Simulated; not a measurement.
**RuSe2: vibrations at Γ and dielectric response**

Aim: the dielectric constants and Born charges of RuSe2 in the database structure, and its zone-centre vibrations.

The runs shown are made with an electronic-structure code. Linear response, PAW datasets, plane waves. Spin-unpolarised throughout; all numbers are computed.

## Step 1: The cell

The cell was relaxed beforehand with PBEsol.

Space group Pa-3 (No. 205), cubic; conventional cell a = 5.917 Å, 17.26 Å³ an atom. Around Ru lie 6 Se at 2.46 Å; around Se lie 3 Ru at 2.46 Å and 1 Se at 2.49 Å.

The structure in full:

```
Ru Se
1.0
     5.91715    0.00000    0.00000
     0.00000    5.91715    0.00000
     0.00000    0.00000    5.91715
Ru Se
4 8
Cartesian
  0.0000 2.9586 2.9586
  2.9586 2.9586 0.0000
  2.9586 0.0000 2.9586
  0.0000 0.0000 0.0000
  2.2411 0.7175 5.1997
  0.7175 5.1997 2.2411
  5.1997 2.2411 0.7175
  3.6761 3.6761 3.6761
  2.2411 2.2411 2.2411
  0.7175 3.6761 5.1997
  5.1997 0.7175 3.6761
  3.6761 5.1997 0.7175
```

## Step 2: Zone-centre modes, PBEsol

The input, input.yaml:

```yaml
crystal:
  lattice:
    - [5.9171541346, 0.0, 0.0]
    - [0.0, 5.9171541346, 0.0]
    - [0.0, 0.0, 5.9171541346]
  atoms:
    - { symbol: Ru, position: [0.0, 0.5, 0.5] }
    - { symbol: Ru, position: [0.5, 0.5, 0.0] }
    - { symbol: Ru, position: [0.5, 0.0, 0.5] }
    - { symbol: Ru, position: [0.0, 0.0, 0.0] }
    - { symbol: Se, position: [0.3787453282, 0.1212546718, 0.8787453282] }
    - { symbol: Se, position: [0.1212546718, 0.8787453282, 0.3787453282] }
    - { symbol: Se, position: [0.8787453282, 0.3787453282, 0.1212546718] }
    - { symbol: Se, position: [0.6212546718, 0.6212546718, 0.6212546718] }
    - { symbol: Se, position: [0.3787453282, 0.3787453282, 0.3787453282] }
    - { symbol: Se, position: [0.1212546718, 0.6212546718, 0.8787453282] }
    - { symbol: Se, position: [0.8787453282, 0.1212546718, 0.6212546718] }
    - { symbol: Se, position: [0.6212546718, 0.8787453282, 0.1212546718] }
kpoints:
  mp_grid: { grid: [4, 4, 4] }
hamiltonian:
  xc: pbesol
scf:
  occupations: { method: fixed }
phonons:
  method: dfpt
  dielectric: true
  qpoints: [[0, 0, 0]]
  rigid_motions: translations
```

Launch:

```sh
$ dft run input.yaml --threads 4 --pin off --max-ram 7372MiB --backend cpu --events-out ev --progress --plain --runs-dir out
```

The log of the run:

```text
Warning: RAYON_NUM_THREADS=4 ignored (pool sized by the plan → 4); use --threads N
Engine: dft, aarch64-unknown-linux-gnu
Pseudopotentials: kind: paw
Pseudopotential: Ru, paw, valence charge 16, recommended cutoff 420 eV (normal), Ru.paw
Pseudopotential: Se, paw, valence charge 16, recommended cutoff 420 eV (normal), Se.paw
Functional definition: PBEsol
  exchange = pbesol_x
  correlation = pbesol_c
Crystal: 12 atoms, lattice volume = 207.176 Å³
Basis set: ecut = 420 eV, 3959 PW (Γ), exchange–correlation on 80×80×80 points (8 copies of the dense FFT grid, shifted against one another)
Bands: 116, of which v1, the nominal top of the filled ones, is band 96 counted from 1 (95 counted from 0)
Symmetry: 24 space group operations
k-points: 36 of 64 (irreducible under 1 space group operation, time reversal used)
Non-local potential: Ru, projectors of the file, l = 0: 3, l = 1: 2, l = 2: 2, l = 3: 1
Non-local potential: Se, projectors of the file, l = 0: 2, l = 1: 2, l = 2: 3, l = 3: 1
PAW form: soft (Blöchl's): semilocal exchange-correlation on the pseudo side does not see the compensation charge
PAW frozen core: Ru, regenerated for the run's functional, and the local potential with it (the file was generated under x = pbe(κ = 0.804, μ = 0.2195149727645171), c = pbe(β = 0.06672455060314922))
PAW frozen core: Se, regenerated for the run's functional, and the local potential with it (the file was generated under x = pbe(κ = 0.804, μ = 0.2195149727645171), c = pbe(β = 0.06672455060314922))
PAW one-centre angular grid: Ru, 590 points (default); XC on 64 Gauss nodes
PAW one-centre angular grid: Se, 590 points (default); XC on 64 Gauss nodes
Initial density: superposition of atomic densities (neutral atoms: chi_scale 0, normalization atom), corrected by the library's trained network
Initial wavefunctions: pseudopotential atomic-orbital guess
Functional: x = pbesol(κ = 0.804, μ = 0.12345679012345678), c = pbesol(β = 0.046)
SCF iter   1: F=—  HF=-66665.534026 eV  |F-HF|=—  |Δ(HF+E_count)|=         —  Δρ=5.30e-3  dr2=6.03e-2  ethr=1.77e-3  ⟨swp⟩=4.8  Hψ=12215  notcnv=0  defer=594
preconditioner: auto → Resta (q_TF=auto, 2.694 Å⁻¹)  ε∞=6.7  [insulator: Δε(μ)=0.150 eV  Ē_g=9.628 eV  n_scr=80 (ndim 8)  ℏωp=23.1 eV  f_vac=0.000  ε∞_Penn≈6.7]
SCF iter   2: F=—  HF=-66665.526424 eV  |F-HF|=—  |Δ(HF+E_count)|=   7.60e-3  Δρ=2.22e-3  dr2=9.39e-3  ethr=3.14e-5  ⟨swp⟩=2.5  Hψ=7559  notcnv=0  defer=632
SCF iter   3: F=—  HF=-66665.525433 eV  |F-HF|=—  |Δ(HF+E_count)|=   9.91e-4  Δρ=1.19e-3  dr2=1.67e-3  ethr=4.89e-6  ⟨swp⟩=2.0  Hψ=6134  notcnv=0  defer=632
SCF iter   4: F=—  HF=-66665.525381 eV  |F-HF|=—  |Δ(HF+E_count)|=   5.28e-5  Δρ=4.14e-4  dr2=3.03e-4  ethr=8.72e-7  ⟨swp⟩=2.4  Hψ=5423  notcnv=0  defer=504
SCF iter   5: F=—  HF=-66665.525347 eV  |F-HF|=—  |Δ(HF+E_count)|=   3.40e-5  Δρ=9.12e-5  dr2=1.53e-5  ethr=1.58e-7  ⟨swp⟩=2.0  Hψ=5288  notcnv=0  defer=498
SCF iter   6: F=—  HF=-66665.525346 eV  |F-HF|=—  |Δ(HF+E_count)|=   6.60e-7  Δρ=1.14e-5  dr2=2.17e-7  ethr=7.96e-9  ⟨swp⟩=2.0  Hψ=5388  notcnv=0  defer=498
SCF iter   7: F=—  HF=-66665.525346 eV  |F-HF|=—  |Δ(HF+E_count)|=   3.92e-8  Δρ=2.71e-6  dr2=1.33e-8  ethr=1.13e-10  ⟨swp⟩=2.1  Hψ=7103  notcnv=0  defer=498
SCF iter   8: F=—  HF=-66665.525346 eV  |F-HF|=—  |Δ(HF+E_count)|=   3.84e-9  Δρ=4.75e-7  dr2=3.92e-10  ethr=6.91e-12  ⟨swp⟩=2.0  Hψ=7015  notcnv=0  defer=498
SCF iter   9: F=-66665.525346 eV  HF=-66665.525346 eV  |F-HF|=1.46e-11  |Δ(HF+E_count)|=  8.73e-11  Δρ=9.04e-8  dr2=1.59e-11  ethr=1.00e-12  ⟨swp⟩=11.3  Hψ=25228  notcnv=0
SCF 1 converged in 9 iterations: F = -66665.525346 eV  dr2 = 1.59e-11
DFPT response loops at Γ: preconditioner auto → Resta (q_TF=auto, 2.694 Å⁻¹)  ε∞=17.2 (no band partly filled); β = 1.00, the filter's whole step (`scf.mixing.beta` (0.50) is not read by the response loops at its default; to damp them type it under 1.00, their step now; it binds the ground state too); Broyden in place of MSR1
── the response to a field inside a basis, on 8×8×8 k-points: an SCF that follows is theirs, and a resumed run solves both again ──
Bands: 97, of which v1, the nominal top of the filled ones, is band 96 counted from 1 (95 counted from 0)
k-points: 24 of 512
Initial density: handed on by an earlier stage of this run
Initial wavefunctions: pseudopotential atomic-orbital guess (no wavefunctions were taken with the density)
Eigensolver: Dense (24 Hₖ)
SCF iter   1: F=—  HF=-66664.525090 eV  |F-HF|=—  |Δ(HF+E_count)|=         —  Δρ=5.61e-4  dr2=2.47e-4  ethr=1.00e-1
preconditioner: auto → Resta (q_TF=auto, 2.694 Å⁻¹)  ε∞=14.2  [insulator: Δε(μ)=0.349 eV  Ē_g=6.357 eV  n_scr=80 (ndim 8)  ℏωp=23.1 eV  f_vac=0.000  ε∞_Penn≈14.2]
SCF iter   2: F=—  HF=-66664.525254 eV  |F-HF|=—  |Δ(HF+E_count)|=   1.63e-4  Δρ=3.36e-4  dr2=9.91e-5  ethr=1.29e-7
SCF iter   3: F=—  HF=-66664.525347 eV  |F-HF|=—  |Δ(HF+E_count)|=   9.37e-5  Δρ=8.23e-5  dr2=1.95e-5  ethr=5.16e-8
SCF iter   4: F=—  HF=-66664.525345 eV  |F-HF|=—  |Δ(HF+E_count)|=   1.98e-6  Δρ=2.65e-5  dr2=1.09e-6  ethr=1.02e-8
SCF iter   5: F=-66664.525346 eV  HF=-66664.525346 eV  |F-HF|=1.76e-8  |Δ(HF+E_count)|=   2.17e-7  Δρ=3.96e-6  dr2=4.00e-8  ethr=5.68e-10
SCF 1 converged in 5 iterations: F = -66664.525346 eV  dr2 = 4.00e-8
DFPT response loops at Γ: preconditioner auto → Resta (q_TF=auto, 2.694 Å⁻¹)  ε∞=13.1 (no band partly filled); β = 1.00, the filter's whole step (`scf.mixing.beta` (0.50) is not read by the response loops at its default; to damp them type it under 1.00, their step now; it binds the ground state too); Broyden in place of MSR1
WARN: field response: ε∞ stands inside a basis, on 8×8×8 points; the force constants stand on the 4×4×4 k-mesh, whose period is 10.09 times the interband length at k = (0.0000, 0.0000, 0.0000), direct gap 0.549 eV, under 14: take them and everything formed from them as unconverged, and compare with a denser kpoints.mp_grid
SCF converged after 9 iterations
Free energy (F): -66665.525346 eV
Harris-Foulkes:  -66665.525346 eV  (|F-HF|=1.46e-11)
Internal energy: -66665.525346 eV  (E = F + TS)
E sigma→0 (E₀):  -66665.525346 eV
Fermi energy:    14.477702 eV
--- Per-component energies (eV) ---
  E_band       = -3030.804164
  E_kinetic    = 3021.614222
  E_local      = -22541.690829  (includes V_loc(G=0)·N_el)
  E_nonlocal   = -3341.487184
  E_hartree    = 10374.349166
  E_xc         = -1590.054651
  E_vxc        = -1747.530892  (∫ρ·V_xc dr)
  E_paw        = -28554.797431  (= ΣΔE_a)
  E_vpaw       = 829.597568  (= ΣTr[D̂ρ^β])
  E_aug_tail   = -0.005436  (compensation charges beyond the density's cutoff)
  E_ewald      = -24042.533991
  E_core_change = 9.080787  (= ΣΔE_core)
  E_smearing   = -0.000000  (= −TS)
  E_closure    = -0.000000  (closes the sum)
  Σ components = -66665.525346   (vs F -66665.525346, Δ=0.00e0)
--- Band table (eV; the first three rows and the last of 36) ---
  k-point 0: bands = ["-57.1925", "-57.1920", "-57.1920", "-57.1920", "-33.6429", "-33.6429", "-33.6429", "-33.6414", "-33.5953", "-33.5939", "-33.5939", "-33.5939", "-33.5858", "-33.5858", "-33.5858", "-33.5847", "-33.5847", "-33.5839", "-33.5839", "-33.5839", "-33.5704", "-33.5704", "-33.5702", "-33.5702", "-33.5702", "-33.5694", "-33.5694", "-33.5694", "-33.4740", "-33.4740", "-33.4740", "-33.4727", "-33.4727", "-33.4727", "-33.4722", "-33.4722", "-33.4712", "-33.4712", "-33.4712", "-33.4711", "-33.4711", "-33.4711", "-33.4711", "-33.4711", "-27.3615", "-27.3615", "-27.3615", "-27.3537", "-27.3537", "-27.3516", "-27.3516", "-27.3516", "-27.1055", "-27.1015", "-27.1015", "-27.1015", "-1.1881", "0.4121", "0.4121", "0.4121", "2.1535", "2.1535", "2.1535", "3.1433", "8.2342", "8.2342", "8.2342", "9.6793", "9.6793", "9.6793", "9.7622", "9.7622", "9.7622", "10.4644", "10.4644", "10.5347", "10.5347", "10.7431", "10.7431", "10.7431", "11.0738", "12.7980", "12.7980", "12.7980", "13.0709", "13.0709", "13.0709", "13.5800", "13.5800", "13.7739", "13.7739", "13.7739", "14.1246", "14.1315", "14.1315", "14.1315", "14.6809", "16.4002", "16.4002", "16.4002", "16.9402", "16.9402", "16.9402", "18.9670", "18.9670", "18.9670", "19.5153", "19.5153", "21.3463", "21.4597", "21.4597", "21.4597", "22.8861", "22.8861", "22.8861", "23.5248"]
  k-point 1: bands = ["-57.1924", "-57.1921", "-57.1920", "-57.1920", "-33.6431", "-33.6430", "-33.6428", "-33.6418", "-33.5949", "-33.5939", "-33.5938", "-33.5937", "-33.5856", "-33.5856", "-33.5855", "-33.5848", "-33.5845", "-33.5841", "-33.5840", "-33.5839", "-33.5704", "-33.5703", "-33.5703", "-33.5702", "-33.5702", "-33.5696", "-33.5695", "-33.5694", "-33.4742", "-33.4737", "-33.4737", "-33.4734", "-33.4726", "-33.4725", "-33.4723", "-33.4719", "-33.4718", "-33.4718", "-33.4713", "-33.4713", "-33.4708", "-33.4708", "-33.4708", "-33.4707", "-27.3605", "-27.3604", "-27.3604", "-27.3549", "-27.3534", "-27.3526", "-27.3526", "-27.3519", "-27.1049", "-27.1021", "-27.1015", "-27.1015", "-0.9886", "0.1419", "0.4761", "0.4846", "2.1284", "2.1512", "2.1866", "2.8680", "8.2434", "8.3101", "8.4434", "9.0360", "9.2826", "9.5818", "9.7038", "9.8248", "10.0337", "10.2460", "10.3063", "10.4078", "10.7115", "10.9482", "11.1704", "11.5084", "11.6661", "12.0382", "12.0516", "12.9029", "13.1547", "13.3783", "13.5273", "13.6598", "13.7013", "13.7567", "13.7750", "13.8232", "14.0030", "14.1751", "14.2833", "14.3824", "15.3734", "16.1717", "16.4516", "16.5604", "16.6506", "16.8841", "17.2427", "18.1634", "18.6027", "18.7208", "18.7579", "19.2563", "21.1145", "21.5870", "21.6452", "21.7996", "21.9081", "22.4987", "22.7894", "23.2832"]
  k-point 2: bands = ["-57.1922", "-57.1922", "-57.1920", "-57.1920", "-33.6432", "-33.6432", "-33.6425", "-33.6425", "-33.5942", "-33.5942", "-33.5936", "-33.5936", "-33.5852", "-33.5852", "-33.5852", "-33.5852", "-33.5843", "-33.5843", "-33.5841", "-33.5841", "-33.5704", "-33.5704", "-33.5702", "-33.5702", "-33.5700", "-33.5700", "-33.5696", "-33.5696", "-33.4741", "-33.4741", "-33.4729", "-33.4729", "-33.4728", "-33.4728", "-33.4725", "-33.4725", "-33.4719", "-33.4719", "-33.4716", "-33.4716", "-33.4706", "-33.4706", "-33.4705", "-33.4705", "-27.3590", "-27.3590", "-27.3576", "-27.3576", "-27.3540", "-27.3540", "-27.3527", "-27.3527", "-27.1035", "-27.1035", "-27.1016", "-27.1016", "-0.4614", "-0.4614", "0.5542", "0.5542", "2.1343", "2.1343", "2.4056", "2.4056", "8.2049", "8.2049", "8.6818", "8.6818", "9.1373", "9.1373", "10.0213", "10.0213", "10.1174", "10.1174", "10.8192", "10.8192", "10.9113", "10.9113", "11.2355", "11.2355", "11.7178", "11.7178", "12.4030", "12.4030", "13.1329", "13.1329", "13.7000", "13.7000", "13.7290", "13.7290", "13.9877", "13.9877", "14.2873", "14.2873", "14.4777", "14.4777", "16.2276", "16.2276", "16.3122", "16.3122", "17.3374", "17.3374", "17.3898", "17.3898", "17.7710", "17.7710", "18.7862", "18.7862", "20.6704", "20.6704", "21.3694", "21.3694", "22.5651", "22.5651", "22.9509", "22.9509"]
  k-point 35: bands = ["-57.1921", "-57.1921", "-57.1921", "-57.1921", "-33.6436", "-33.6436", "-33.6436", "-33.6436", "-33.5931", "-33.5931", "-33.5931", "-33.5931", "-33.5854", "-33.5854", "-33.5854", "-33.5854", "-33.5834", "-33.5834", "-33.5834", "-33.5834", "-33.5705", "-33.5705", "-33.5705", "-33.5705", "-33.5702", "-33.5702", "-33.5702", "-33.5702", "-33.4743", "-33.4743", "-33.4743", "-33.4743", "-33.4733", "-33.4733", "-33.4733", "-33.4733", "-33.4707", "-33.4707", "-33.4707", "-33.4707", "-33.4700", "-33.4700", "-33.4700", "-33.4700", "-27.3608", "-27.3608", "-27.3608", "-27.3608", "-27.3510", "-27.3510", "-27.3510", "-27.3510", "-27.1025", "-27.1025", "-27.1025", "-27.1025", "0.3470", "0.3470", "0.3470", "0.3470", "1.7248", "1.7248", "1.7248", "1.7248", "8.4046", "8.4046", "8.4046", "8.4046", "9.8161", "9.8161", "9.8161", "9.8161", "10.0651", "10.0651", "10.0651", "10.0651", "12.6478", "12.6478", "12.6478", "12.6478", "12.7626", "12.7626", "12.7626", "12.7626", "12.9989", "12.9989", "12.9989", "12.9989", "13.0059", "13.0059", "13.0059", "13.0059", "13.7492", "13.7492", "13.7492", "13.7492", "16.1529", "16.1529", "16.1529", "16.1529", "17.8432", "17.8432", "17.8432", "17.8432", "18.1498", "18.1498", "18.1498", "18.1498", "21.4682", "21.4682", "21.4682", "21.4682", "22.8389", "22.8389", "22.8389", "22.8389"]
--- Phonons (Γ-DFPT): 2 representative perturbations + reference, on 36 of 64 k-points (Σ response iterations 8) ---
  k mesh reduced under 1 symmetry operation, with k and −k counted as one. Each operation leaves every solved perturbation unchanged. A smaller set is not considered because the run solves the response to a homogeneous field
  ASR residual: 9.332e-5 → 0.000e0 eV/Å²; symmetrization residual: 3.084e-5 eV/Å²
  ASR residual per site (eV/Å²): 9.33e-5 9.33e-5 9.33e-5 9.33e-5 4.17e-5 4.17e-5 4.17e-5 4.17e-5 4.17e-5 4.17e-5 4.17e-5 4.17e-5
  Γ frequencies (cm⁻¹): 0.00 0.00 0.00 135.36 137.80 137.80 137.80 157.47 157.47 199.58 199.58 199.58 211.80 212.59 212.59 215.18 215.18 215.18 223.06 228.10 228.10 228.10 238.49 238.49 238.49 246.48 246.48 246.48 259.95 259.95 259.95 260.16 260.16 282.88 282.88 282.88
  ε∞ (high-frequency dielectric tensor):
       19.224147     0.000000     0.000000
        0.000000    19.224147     0.000000
        0.000000     0.000000    19.224147
  ε⁰ (static dielectric tensor: ions relaxed, cell fixed):
       25.544673    -0.000000     0.000000
       -0.000000    25.544673    -0.000000
        0.000000    -0.000000    25.544673
  ε⁰ − ε∞ (ionic part):
        6.320526    -0.000000     0.000000
       -0.000000     6.320526    -0.000000
        0.000000    -0.000000     6.320526
  softest optical mode at Γ: 135.36 cm⁻¹; the repairs (sum rule, projections) moved no ω² at Γ by more than (2.14 cm⁻¹)²
  Born effective charges Z* (e; rows j = field, columns β = displacement):
    site 0:
        -5.21413    0.87276   -0.10689
         0.10689   -5.21413    0.87276
        -0.87276    0.10689   -5.21413
    site 1:
        -5.21413    0.87276    0.10689
         0.10689   -5.21413   -0.87276
         0.87276   -0.10689   -5.21413
    site 2:
        -5.21413   -0.87276    0.10689
        -0.10689   -5.21413    0.87276
         0.87276    0.10689   -5.21413
    site 3:
        -5.21413   -0.87276   -0.10689
        -0.10689   -5.21413   -0.87276
        -0.87276   -0.10689   -5.21413
    site 4:
         2.60707   -0.27203    0.16165
        -0.16165    2.60707   -0.27203
         0.27203   -0.16165    2.60707
    site 5:
         2.60707   -0.27203   -0.16165
        -0.16165    2.60707    0.27203
        -0.27203    0.16165    2.60707
    site 6:
         2.60707    0.27203   -0.16165
         0.16165    2.60707   -0.27203
        -0.27203   -0.16165    2.60707
    site 7:
         2.60707    0.27203    0.16165
         0.16165    2.60707    0.27203
         0.27203    0.16165    2.60707
    site 8:
         2.60707    0.27203    0.16165
         0.16165    2.60707    0.27203
         0.27203    0.16165    2.60707
    site 9:
         2.60707    0.27203   -0.16165
         0.16165    2.60707   -0.27203
        -0.27203   -0.16165    2.60707
    site 10:
         2.60707   -0.27203   -0.16165
        -0.16165    2.60707    0.27203
        -0.27203    0.16165    2.60707
    site 11:
         2.60707   -0.27203    0.16165
        -0.16165    2.60707   -0.27203
         0.27203   -0.16165    2.60707
  Z* charge neutrality: 1.608e-2 e pre-enforcement
  solved inside a basis spanned on kpoints, on 8×8×8 k-points, taken by the longest dipole's decay: ε∞ is read to err by 1.0e-1, Z* by 9.9e-2 e (field_mesh: kpoints solves on kpoints); Z* is corrected for what the basis lacks
  optical modes at Γ without the LO–TO term, one row a degenerate level:
      ω (cm⁻¹)  modes    IR ((D/Å)²/amu)
        135.36      1             0.0000
        137.80      3             0.8438
        157.47      2             0.0000
        199.58      3            17.8259
        211.80      1             0.0000
        212.59      2             0.0000
        215.18      3             0.0000
        223.06      1             0.0000
        228.10      3             0.1759
        238.49      3             0.0000
        246.48      3             5.2024
        259.95      3             0.0000
        260.16      2             0.0000
        282.88      3           100.8976
  optical modes at Γ + LO–TO along q̂ = [1.0000, 0.0000, 0.0000]:
      ω (cm⁻¹)  modes    IR ((D/Å)²/amu)
        135.36      1             0.0000
        137.80      2             0.5625
        138.17      1             0.1296
        157.47      2             0.0000
        199.58      2            11.8840
        204.77      1             2.5219
        211.80      1             0.0000
        212.59      2             0.0000
        215.18      3             0.0000
        223.06      1             0.0000
        228.10      2             0.1173
        228.14      1             0.0265
        238.49      3             0.0000
        246.48      2             3.4682
        247.53      1             0.5235
        259.95      3             0.0000
        260.16      2             0.0000
        282.88      2            67.2651
        315.58      1            38.4470
  optical modes at Γ + LO–TO along q̂ = [0.0000, 1.0000, 0.0000]:
      ω (cm⁻¹)  modes    IR ((D/Å)²/amu)
        135.36      1             0.0000
        137.80      2             0.5625
        138.17      1             0.1296
        157.47      2             0.0000
        199.58      2            11.8840
        204.77      1             2.5219
        211.80      1             0.0000
        212.59      2             0.0000
        215.18      3             0.0000
        223.06      1             0.0000
        228.10      2             0.1173
        228.14      1             0.0265
        238.49      3             0.0000
        246.48      2             3.4682
        247.53      1             0.5235
        259.95      3             0.0000
        260.16      2             0.0000
        282.88      2            67.2651
        315.58      1            38.4470
  optical modes at Γ + LO–TO along q̂ = [0.0000, 0.0000, 1.0000]:
      ω (cm⁻¹)  modes    IR ((D/Å)²/amu)
        135.36      1             0.0000
        137.80      2             0.5625
        138.17      1             0.1296
        157.47      2             0.0000
        199.58      2            11.8840
        204.77      1             2.5219
        211.80      1             0.0000
        212.59      2             0.0000
        215.18      3             0.0000
        223.06      1             0.0000
        228.10      2             0.1173
        228.14      1             0.0265
        238.49      3             0.0000
        246.48      2             3.4682
        247.53      1             0.5235
        259.95      3             0.0000
        260.16      2             0.0000
        282.88      2            67.2651
        315.58      1            38.4470
--- Phonons (arbitrary-q DFPT): 1 explicit q-point ---
  q = [0, 0, 0] (of the zone-centre solve; hermiticity 3.41e-6, symmetrization 1.58e-7): -0.00 -0.00 -0.00 135.36 137.80 137.80 137.80 157.47 157.47 199.58 199.58 199.58 211.80 212.59 212.59 215.18 215.18 215.18 223.06 228.10 228.10 228.10 238.49 238.49 238.49 246.48 246.48 246.48 259.95 259.95 259.95 260.16 260.16 282.88 282.88 282.88
  sum rule: each row above includes the acoustic sum rule's correction from the zone centre's row sums; it moved no ω² by more than (0.50 cm⁻¹)²
```

Run time: 7 min. Hardware: 4 threads of Arm Neoverse N1, shared host; peak memory 3.6 GiB.

ε∞ along the axes: 19.22. Mean Born charges: Ru -5.21, Se +2.61 e.

The program warns that the k mesh is too coarse for part of the response (see the log: field response or force constants), so values formed from that part, frequencies included, are not converged.

The optical modes at Γ (transverse set):

```csv
frequency (cm⁻¹),modes,IR strength ((D/Å)²/amu),IR active
135,1,0.00,no
138,3,0.84,yes
157,2,0.00,no
200,3,17.83,yes
212,1,0.00,no
213,2,0.00,no
215,3,0.00,no
223,1,0.00,no
228,3,0.18,yes
238,3,0.00,no
246,3,5.20,yes
260,3,0.00,no
260,2,0.00,no
283,3,100.90,yes
```

```json
{"IR line (cm⁻¹)": "138", "relative intensity": "1"}
{"IR line (cm⁻¹)": "200", "relative intensity": "18"}
{"IR line (cm⁻¹)": "246", "relative intensity": "5"}
{"IR line (cm⁻¹)": "283", "relative intensity": "100"}
```

[end of part 1 of 2]
